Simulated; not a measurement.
# InH₄ (doublet): wave-function methods side by side, def2-SVPD

Aim: climb from Hartree-Fock through coupled cluster and multireference methods for InH₄ (doublet) at one geometry and basis, and see what each rung misses.

The runs use an electronic-structure code, Gaussian basis; def2-SVPD, core rule «outside noble gas», up to 9 orbitals frozen.

To be run: UHF; CCSD(T) on ROHF; CCSD(T) on UHF; BCCD(T) on ROHF; CISD as a restricted active space (open shells left free, so some higher excitations enter); CCSDT(Q) on ROHF; CCSDT(Q) on UHF; CASSCF and MRCISD+Q, 7 electrons in 8 orbitals; CASSCF and NEVPT2, 7 electrons in 8 orbitals.

23 further runs of the same task are left out: 2 for a known fault of the program, 1 that didn't finish, 20 set aside as unsound or not needed. Runs told in other sessions of the task aren't counted.

### Step 1. The system

The geometry is a PBE0/def2-TZVPD stationary point (not a proven minimum) of the parent state, kept for this charge and spin. No spin-orbit coupling is included. Elements past krypton take def2 core potentials.

5 atoms, charge 0, spin multiplicity 2.

Atoms are counted from 1 here; the program's logs count them from 0.

Bond lengths: In1–H2 1.786 Å, In1–H3 1.786 Å, In1–H4 1.786 Å, In1–H5 1.786 Å. Angles: H2–In1–H3 90.0°, H2–In1–H4 180.0°, H2–In1–H5 90.0°, H3–In1–H4 90.0°, H3–In1–H5 180.0°, H4–In1–H5 90.0°.

In the tables R marks a restricted open-shell determinant and U an unrestricted one; 'valence' is the active space of 7 electrons in 8 orbitals; energies count from the table's Hartree-Fock row.

### Step 2. UHF

in.yaml reads:

```yaml
crystal:
  periodic: [false, false, false]
  atoms:
    - {symbol: In, position_ang: [0.000000, 0.000000, 0.000000]}
    - {symbol: H, position_ang: [1.263100, 0.000000, 1.263100]}
    - {symbol: H, position_ang: [-1.263100, 0.000000, 1.263100]}
    - {symbol: H, position_ang: [-1.263100, 0.000000, -1.263100]}
    - {symbol: H, position_ang: [1.263100, 0.000000, -1.263100]}
basis:
  gaussian: {orbitals: def2-SVPD}
magnetization: {spin_polarized: true, initial_magnetization: 1}
hamiltonian: {xc: hf}
output: {orbitals: {seedname: orbitals}}
```

Started as:

```
$ dft run in.yaml --threads 1 --pin off --events-out ev --progress --plain --max-ram 2393MiB
```

Log:

```text
Functional definition: HF
  name "HF"
  cite "Fock, Z. Phys. 61, 126 (1930) doi:10.1007/BF01340294"
  parent pbe
  exchange = exact_x
  correlation = 0
742 factors; integrals over basis functions are off by at most 2.5e-4 eV
mean field evaluation 1: about -5206.5194 eV, gradient 7.2e0 eV
mean field evaluation 2: about -5206.5284 eV, gradient 7.2e0 eV
mean field evaluation 4: about -5207.1766 eV, gradient 1.5e0 eV
mean field evaluation 8: about -5207.2233 eV, gradient 1.3e-4 eV
mean field -5207.22332436 eV, -191.3619275875 hartree, gradient 7.1e-6 eV, S^2 0.829962; 0 other end points of the search recorded, 0 dependent functions left out
reference -5207.22332436 eV, -191.3619275875 hartree; 13, 12 occupied and 51, 52 virtual orbitals, 742 factors
Total energy: -5207.22332436 eV, -191.3619275875 hartree
```

Wall time 0.75 s (1 thread of Arm Neoverse V2, shared host).

From the report: ⟨S²⟩ of the determinant 0.830 (pure doublet: 0.75).

### Step 3. CCSD(T) on ROHF

in.yaml, as its differences from that of step 2:

```diff
@@ -10,4 +10,3 @@
   gaussian: {orbitals: def2-SVPD}
-magnetization: {spin_polarized: true, initial_magnetization: 1}
-hamiltonian: {xc: hf}
-output: {orbitals: {seedname: orbitals}}
+magnetization: {spin_polarized: false, initial_magnetization: 1}
+correlation: {method: ccsd_t, electrons: outside_noble_gas}
```

The command is unchanged.

Log (excerpt; [...] marks lines left out):

```text
Functional definition: HF
  name "HF"
  cite "Fock, Z. Phys. 61, 126 (1930) doi:10.1007/BF01340294"
  parent pbe
[...]
742 factors; integrals over basis functions are off by at most 2.5e-4 eV
[...]
mean field -5206.84411671 eV, -191.3479919635 hartree, gradient 3.1e-6 eV, S^2 0.750000; 1 other end points of the search recorded, 0 dependent functions left out
determinant -5206.84411671 eV, -191.3479919635 hartree, with singles and doubles -5210.49356965 eV, -191.4821068853 hartree
determinant -5203.37755450 eV, -191.2205981520 hartree, with singles and doubles -5207.91695107 eV, -191.3874178988 hartree
9 core orbitals not correlated: weight in the atoms' cores, before any rotation towards them, 0.992 or more for the frozen orbitals, at most 0.006 for the correlated occupied ones
reference -5206.84411671 eV, -191.3479919635 hartree; 4, 3 occupied and 51, 52 virtual orbitals, 742 factors
second order -2.62711981 eV of doubles, -0.15151003 eV of singles
cycle   1  -3.59192567 eV  change   -1.6e-1 eV  update   2.0e-2
[...]
cycle   7  -3.60292753 eV  change   -3.0e-6 eV  update   8.1e-6
perturbative correction -0.08118382 eV, -0.0029834503 hartree
Total energy: -5210.52822806 eV, -191.4833805582 hartree
```

Wall time 2.2 s (1 thread of Arm Neoverse V2, shared host).

From the report: correlation -3.6841 eV; T1 0.030; largest double amplitude 0.06.

### Step 4. CCSD(T) on UHF

in.yaml, as its differences from that of step 3:

```diff
@@ -10,3 +10,3 @@
   gaussian: {orbitals: def2-SVPD}
-magnetization: {spin_polarized: false, initial_magnetization: 1}
+magnetization: {spin_polarized: true, initial_magnetization: 1}
 correlation: {method: ccsd_t, electrons: outside_noble_gas}
```

Launched as before.

Log (excerpt; [...] marks lines left out):

```text
Functional definition: HF
  name "HF"
  cite "Fock, Z. Phys. 61, 126 (1930) doi:10.1007/BF01340294"
  parent pbe
[...]
742 factors; integrals over basis functions are off by at most 2.5e-4 eV
[...]
mean field -5207.22332436 eV, -191.3619275875 hartree, gradient 1.5e-6 eV, S^2 0.829962; 0 other end points of the search recorded, 0 dependent functions left out
9 core orbitals not correlated: weight in the atoms' cores, before any rotation towards them, 0.992 or more for the frozen orbitals, at most 0.007 for the correlated occupied ones
reference -5207.22332436 eV, -191.3619275875 hartree; 4, 3 occupied and 51, 52 virtual orbitals, 742 factors
second order -2.37708261 eV of doubles, -0.00000000 eV of singles
cycle   1  -2.91770865 eV  change   -5.4e-1 eV  update   7.0e-2
[...]
cycle  10  -3.23663560 eV  change   -3.8e-6 eV  update   1.3e-6
perturbative correction -0.07194482 eV, -0.0026439233 hartree
Total energy: -5210.53190478 eV, -191.4835156752 hartree
```

Wall time 1.8 s (1 thread of Arm Neoverse V2, shared host).

From the report: ⟨S²⟩ of the determinant 0.830 (pure doublet: 0.75); correlation -3.3086 eV; T1 0.023; largest double amplitude 0.05.

### Step 5. BCCD(T) on ROHF

in.yaml, as its differences from that of step 4:

```diff
@@ -10,3 +10,3 @@
   gaussian: {orbitals: def2-SVPD}
-magnetization: {spin_polarized: true, initial_magnetization: 1}
-correlation: {method: ccsd_t, electrons: outside_noble_gas}
+magnetization: {spin_polarized: false, initial_magnetization: 1}
+correlation: {method: bccd_t, electrons: outside_noble_gas}
```

Same command.

Log (excerpt; [...] marks lines left out):

```text
Functional definition: HF
  name "HF"
  cite "Fock, Z. Phys. 61, 126 (1930) doi:10.1007/BF01340294"
  parent pbe
[...]
742 factors; integrals over basis functions are off by at most 2.5e-4 eV
[...]
mean field -5206.84411671 eV, -191.3479919635 hartree, gradient 3.1e-6 eV, S^2 0.750000; 1 other end points of the search recorded, 0 dependent functions left out
determinant -5206.84411671 eV, -191.3479919635 hartree, with singles and doubles -5210.49356965 eV, -191.4821068853 hartree
determinant -5203.37755450 eV, -191.2205981520 hartree, with singles and doubles -5207.91695107 eV, -191.3874178988 hartree
9 core orbitals not correlated: weight in the atoms' cores, before any rotation towards them, 0.992 or more for the frozen orbitals, at most 0.006 for the correlated occupied ones
reference -5206.84411671 eV, -191.3479919635 hartree; 4, 3 occupied and 51, 52 virtual orbitals, 742 factors
second order -2.62711981 eV of doubles, -0.15151003 eV of singles
cycle   1  -3.60261459 eV  change   -1.7e-1 eV  update   2.0e-2
[...]
cycle   8  -3.60530485 eV  change    8.0e-7 eV  update   4.3e-6
perturbative correction -0.07780727 eV, -0.0028593643 hartree
Total energy: -5210.52722883 eV, -191.4833438371 hartree
```

Wall time 2.8 s (1 thread of Arm Neoverse V2, shared host).

From the report: correlation -3.6831 eV; largest double amplitude 0.06.

### Step 6. CISD as a restricted active space (open shells left free, so some higher excitations enter)

in.yaml, as its differences from that of step 5:

```diff
@@ -11,2 +11,2 @@
 magnetization: {spin_polarized: false, initial_magnetization: 1}
-correlation: {method: bccd_t, electrons: outside_noble_gas}
+correlation: {active_space: {ras: {orbitals: [3, 1, 51], electrons: 7, max_holes: 2, max_particles: 2}, fixed_orbitals: true}}
```

The command is unchanged.

Log:

```text
Functional definition: HF
  name "HF"
  cite "Fock, Z. Phys. 61, 126 (1930) doi:10.1007/BF01340294"
  parent pbe
  exchange = exact_x
  correlation = 0
742 factors; integrals over basis functions are off by at most 2.5e-4 eV
mean field evaluation 1: about -5206.4561 eV, gradient 8.7e0 eV
mean field evaluation 2: about -5206.4651 eV, gradient 8.7e0 eV
mean field evaluation 4: about -5206.8412 eV, gradient 8.5e-1 eV
mean field evaluation 8: about -5206.8441 eV, gradient 1.8e-4 eV
mean field -5206.84411671 eV, -191.3479919635 hartree, gradient 3.1e-6 eV, S^2 0.750000; 0 other end points of the search recorded, 0 dependent functions left out
reference -5206.84411671 eV, -191.3479919635 hartree; 13, 12 occupied and 51, 52 virtual orbitals, 742 factors
state -5210.25543195 eV, -191.4733554861 hartree
Total energy: -5210.25543195 eV, -191.4733554861 hartree
```

Wall time 2.2 s (1 thread of Arm Neoverse V2, shared host).

From the report: 9,286 determinants.

### Step 7. CCSDT(Q) on ROHF

in.yaml, as its differences from that of step 6:

```diff
@@ -11,2 +11,2 @@
 magnetization: {spin_polarized: false, initial_magnetization: 1}
-correlation: {active_space: {ras: {orbitals: [3, 1, 51], electrons: 7, max_holes: 2, max_particles: 2}, fixed_orbitals: true}}
+correlation: {method: ccsdt_q, electrons: outside_noble_gas}
```

Launched as before.

Log (excerpt; [...] marks lines left out):

```text
Functional definition: HF
  name "HF"
  cite "Fock, Z. Phys. 61, 126 (1930) doi:10.1007/BF01340294"
  parent pbe
[...]
1298 factors; integrals over basis functions are off by at most 2.0e-7 eV
[...]
mean field -5206.84419461 eV, -191.3479948263 hartree, gradient 3.0e-6 eV, S^2 0.750000; 1 other end points of the search recorded, 0 dependent functions left out
determinant -5206.84419461 eV, -191.3479948263 hartree, with singles and doubles -5210.49365939 eV, -191.4821101830 hartree
determinant -5203.37763760 eV, -191.2206012057 hartree, with singles and doubles -5207.91704348 eV, -191.3874212948 hartree
9 core orbitals not correlated: weight in the atoms' cores, before any rotation towards them, 0.992 or more for the frozen orbitals, at most 0.006 for the correlated occupied ones
reference -5206.84419461 eV, -191.3479948263 hartree; 4, 3 occupied and 51, 52 virtual orbitals, 1298 factors
second order -2.62713268 eV of doubles, -0.15151016 eV of singles
cycle   1  -3.35850403 eV  change   -5.7e-1 eV  update   7.1e-2
[...]
cycle  12  -3.70785816 eV  change   -3.2e-7 eV  update   4.3e-7
perturbative correction -0.00173849 eV, -0.0000638883 hartree
Total energy: -5210.55379127 eV, -191.4843199888 hartree
```

Run time: 37 s. Hardware: 1 thread of Arm Neoverse V2, shared host; peak memory 0.58 GiB.

From the report: correlation -3.7096 eV; T1 0.030; largest double amplitude 0.06.

### Step 8. CCSDT(Q) on UHF

in.yaml, as its differences from that of step 7:

```diff
@@ -10,3 +10,3 @@
   gaussian: {orbitals: def2-SVPD}
-magnetization: {spin_polarized: false, initial_magnetization: 1}
+magnetization: {spin_polarized: true, initial_magnetization: 1}
 correlation: {method: ccsdt_q, electrons: outside_noble_gas}
```

Same command.

Log (excerpt; [...] marks lines left out):

```text
Functional definition: HF
  name "HF"
  cite "Fock, Z. Phys. 61, 126 (1930) doi:10.1007/BF01340294"
  parent pbe
[...]
1298 factors; integrals over basis functions are off by at most 2.0e-7 eV
[...]
mean field -5207.22340301 eV, -191.3619304780 hartree, gradient 1.5e-6 eV, S^2 0.829963; 0 other end points of the search recorded, 0 dependent functions left out
9 core orbitals not correlated: weight in the atoms' cores, before any rotation towards them, 0.992 or more for the frozen orbitals, at most 0.007 for the correlated occupied ones
reference -5207.22340301 eV, -191.3619304780 hartree; 4, 3 occupied and 51, 52 virtual orbitals, 1298 factors
second order -2.37709387 eV of doubles, -0.00000000 eV of singles
cycle   1  -2.91771530 eV  change   -5.4e-1 eV  update   7.4e-2
[...]
cycle  13  -3.33473774 eV  change   -5.7e-7 eV  update   3.6e-7
perturbative correction -0.00171941 eV, -0.0000631870 hartree
Total energy: -5210.55986016 eV, -191.4845430166 hartree
```

Wall time 33 s (1 thread of Arm Neoverse V2, shared host); peak memory 0.52 GiB.

From the report: ⟨S²⟩ of the determinant 0.830 (pure doublet: 0.75); correlation -3.3365 eV; T1 0.024; largest double amplitude 0.06.

### Step 9. CASSCF and MRCISD+Q, 7 electrons in 8 orbitals

in.yaml, as its differences from that of step 8:

```diff
@@ -10,3 +10,3 @@
   gaussian: {orbitals: def2-SVPD}
-magnetization: {spin_polarized: true, initial_magnetization: 1}
-correlation: {method: ccsdt_q, electrons: outside_noble_gas}
+magnetization: {spin_polarized: false, initial_magnetization: 1}
+correlation: {method: fic_mrcisd_q, electrons: outside_noble_gas, active_space: {window: {electrons: 7, orbitals: 8}, shells: [{species: H, l: s, shell: 1}, {species: In, l: s, shell: 5}, {species: In, l: p, shell: 5}]}}
```

The command is unchanged.

Log (excerpt; [...] marks lines left out):

```text
Functional definition: HF
  name "HF"
  cite "Fock, Z. Phys. 61, 126 (1930) doi:10.1007/BF01340294"
  parent pbe
[...]
1298 factors; integrals over basis functions are off by at most 2.0e-7 eV
[...]
mean field -5206.84419461 eV, -191.3479948263 hartree, gradient 3.0e-6 eV, S^2 0.750000; 0 other end points of the search recorded, 0 dependent functions left out
reference -5206.84419461 eV, -191.3479948263 hartree; 13, 12 occupied and 51, 52 virtual orbitals, 1298 factors
state -5208.71336814 eV, -191.4166856864 hartree
contracted CI cycle   1: correlation 0.00000000 eV, 0.0000000000 hartree, residual 9.90e0 eV
contracted CI cycle   2: correlation -1.69923284 eV, -0.0624456549 hartree, residual 1.97e0 eV
contracted CI cycle   3: correlation -1.77267693 eV, -0.0651446755 hartree, residual 4.89e-1 eV
contracted CI cycle   4: correlation -1.77687492 eV, -0.0652989490 hartree, residual 1.13e-1 eV
contracted CI cycle   5: correlation -1.77710650 eV, -0.0653074592 hartree, residual 2.59e-2 eV
contracted CI cycle   6: correlation -1.77711922 eV, -0.0653079267 hartree, residual 5.73e-3 eV
contracted CI cycle   7: correlation -1.77711982 eV, -0.0653079487 hartree, residual 1.42e-3 eV
contracted CI cycle   8: correlation -1.77711985 eV, -0.0653079500 hartree, residual 3.47e-4 eV
state -5208.71336814 eV, -191.4166856864 hartree; corrected -5210.56946519 eV, -191.4848959950 hartree
Total energy: -5210.56946519 eV, -191.4848959950 hartree
Checks for a lower state left out: starts, orbital_swaps
```

It took 5.5 s on 1 thread of Arm Neoverse V2, shared host; peak memory 0.28 GiB.

From the report: 500 determinants; active occupations 1.97, 1.95, 1.95, 1.01, 0.05, 0.03, 0.03, 0.01.

### Step 10. CASSCF and NEVPT2, 7 electrons in 8 orbitals

in.yaml, as its differences from that of step 9:

```diff
@@ -11,2 +11,2 @@
 magnetization: {spin_polarized: false, initial_magnetization: 1}
-correlation: {method: fic_mrcisd_q, electrons: outside_noble_gas, active_space: {window: {electrons: 7, orbitals: 8}, shells: [{species: H, l: s, shell: 1}, {species: In, l: s, shell: 5}, {species: In, l: p, shell: 5}]}}
+correlation: {method: sc_nevpt2, electrons: outside_noble_gas, active_space: {window: {electrons: 7, orbitals: 8}, shells: [{species: H, l: s, shell: 1}, {species: In, l: s, shell: 5}, {species: In, l: p, shell: 5}]}}
```

Same command.

Log:

```text
Functional definition: HF
  name "HF"
  cite "Fock, Z. Phys. 61, 126 (1930) doi:10.1007/BF01340294"
  parent pbe
  exchange = exact_x
  correlation = 0
1298 factors; integrals over basis functions are off by at most 2.0e-7 eV
mean field evaluation 1: about -5206.4558 eV, gradient 8.7e0 eV
mean field evaluation 2: about -5206.4651 eV, gradient 8.7e0 eV
mean field evaluation 4: about -5206.8413 eV, gradient 8.5e-1 eV
mean field evaluation 8: about -5206.8442 eV, gradient 1.8e-4 eV
mean field -5206.84419461 eV, -191.3479948263 hartree, gradient 3.0e-6 eV, S^2 0.750000; 0 other end points of the search recorded, 0 dependent functions left out
reference -5206.84419461 eV, -191.3479948263 hartree; 13, 12 occupied and 51, 52 virtual orbitals, 1298 factors
state -5208.71336814 eV, -191.4166856864 hartree
state -5208.71336814 eV, -191.4166856864 hartree; corrected -5210.04438859 eV, -191.4655997857 hartree
Total energy: -5210.04438859 eV, -191.4655997857 hartree
Checks for a lower state left out: starts, orbital_swaps
```

Wall time 4 s (1 thread of Arm Neoverse V2, shared host).

From the report: 500 determinants; active occupations 1.97, 1.95, 1.95, 1.01, 0.05, 0.03, 0.03, 0.01.

### Step 11. Natural occupations

Natural occupations of the CASSCF valence state about the gap (report; correlated orbitals 1 to 8): 1.970, 1.952, 1.952, 1.009, 0.052, 0.030, 0.030, 0.005. The count of effectively unpaired electrons, Σ n²(2 − n)², is 1.04; a single determinant of this spin has 1.

### Step 12. Misses and costs

The yardstick is UCCSDT(Q), where the cluster series has nearly closed. Rows without a time are mean-field rows or come out of runs for another level: lower rungs of the coupled-cluster runs, CASSCF and MRCISD of the multireference runs, or the Hartree-Fock search.

Differences are taken before rounding.

| method | energy from the lowest ROHF (meV) | from UCCSDT(Q) (meV) | time |
| --- | --- | --- | --- |
| ROHF | 0.0 | +3715.7 |  |
| UHF | -379.2 | +3336.5 |  |
| RMP2 | -2778.6 | +937.1 |  |
| UMP2 | -2756.3 | +959.5 |  |
| RCCSD | -3602.9 | +112.8 |  |
| UCCSD | -3615.8 | +99.9 |  |
| RCCSD(T) | -3684.1 | +31.6 | 2.2 s |
| UCCSD(T) | -3687.8 | +28.0 | 1.8 s |
| BCCD(T) | -3683.1 | +32.6 | 2.8 s |
| RCCSDT | -3707.9 | +7.8 |  |
| UCCSDT | -3714.0 | +1.7 |  |
| RCCSDT(Q) | -3709.7 | +6.1 | 37 s |
| UCCSDT(Q) | -3715.7 | 0 | 33 s |
| CASSCF valence | -1869.3 | +1846.5 |  |
| NEVPT2 valence | -3200.3 | +515.5 | 4 s |
| MRCISD valence | -3646.4 | +69.4 |  |
| MRCISD+Q valence | -3725.3 | -9.6 | 5.5 s |

Among the levels timed on like hardware and quicker than the yardstick, those that no quicker one beats, quickest first: UCCSD(T) (1.8 s, +28.0 meV); MRCISD+Q valence (5.5 s, -9.6 meV).

Not comparable, so not listed: CISD as a restricted active space (open shells left free, so some higher excitations enter) (they don't share determinant, frozen orbitals or solution with the rows shown, or repeat one).

### Step 13. Summary of results

| quantity | value |
| --- | --- |
| UCCSDT(Q) from the ROHF energy | -3.7157 eV |
| RMP2 from UCCSDT(Q) | +937.1 meV |
| UMP2 from UCCSDT(Q) | +959.5 meV |
| RCCSD from UCCSDT(Q) | +112.8 meV |
| RCCSD(T) from UCCSDT(Q) | +31.6 meV |
| UCCSD(T) from UCCSDT(Q) | +28.0 meV |
| RCCSDT(Q) from UCCSDT(Q) | +6.1 meV |
| NEVPT2 valence from UCCSDT(Q) | +515.5 meV |
| MRCISD+Q valence from UCCSDT(Q) | -9.6 meV |
| levels within 1 kcal/mol (43 meV) | RCCSD(T), UCCSD(T), BCCD(T), RCCSDT, UCCSDT, RCCSDT(Q), MRCISD+Q valence |
| T1 diagnostic | 0.030 |
| effectively unpaired electrons | 1.04 |

What this shows: RCCSD(T) lands +31.6 meV from the yardstick (0.9 % of the correlation energy). One determinant dominates. Of the multireference levels listed MRCISD+Q valence comes nearest in total energy (-9.6 meV), which doesn't show that its space is the better one. These misses are within one basis, not against nature; the frozen cores of restricted and unrestricted runs differ, which can shift their rows.

MRCISD+Q valence reaches 9.6 meV from the reference in 5.5 s, where UCCSDT(Q) took 33 s; the quickest level in the cost chart, UCCSD(T), takes 1.8 s and misses by 28.0 meV.
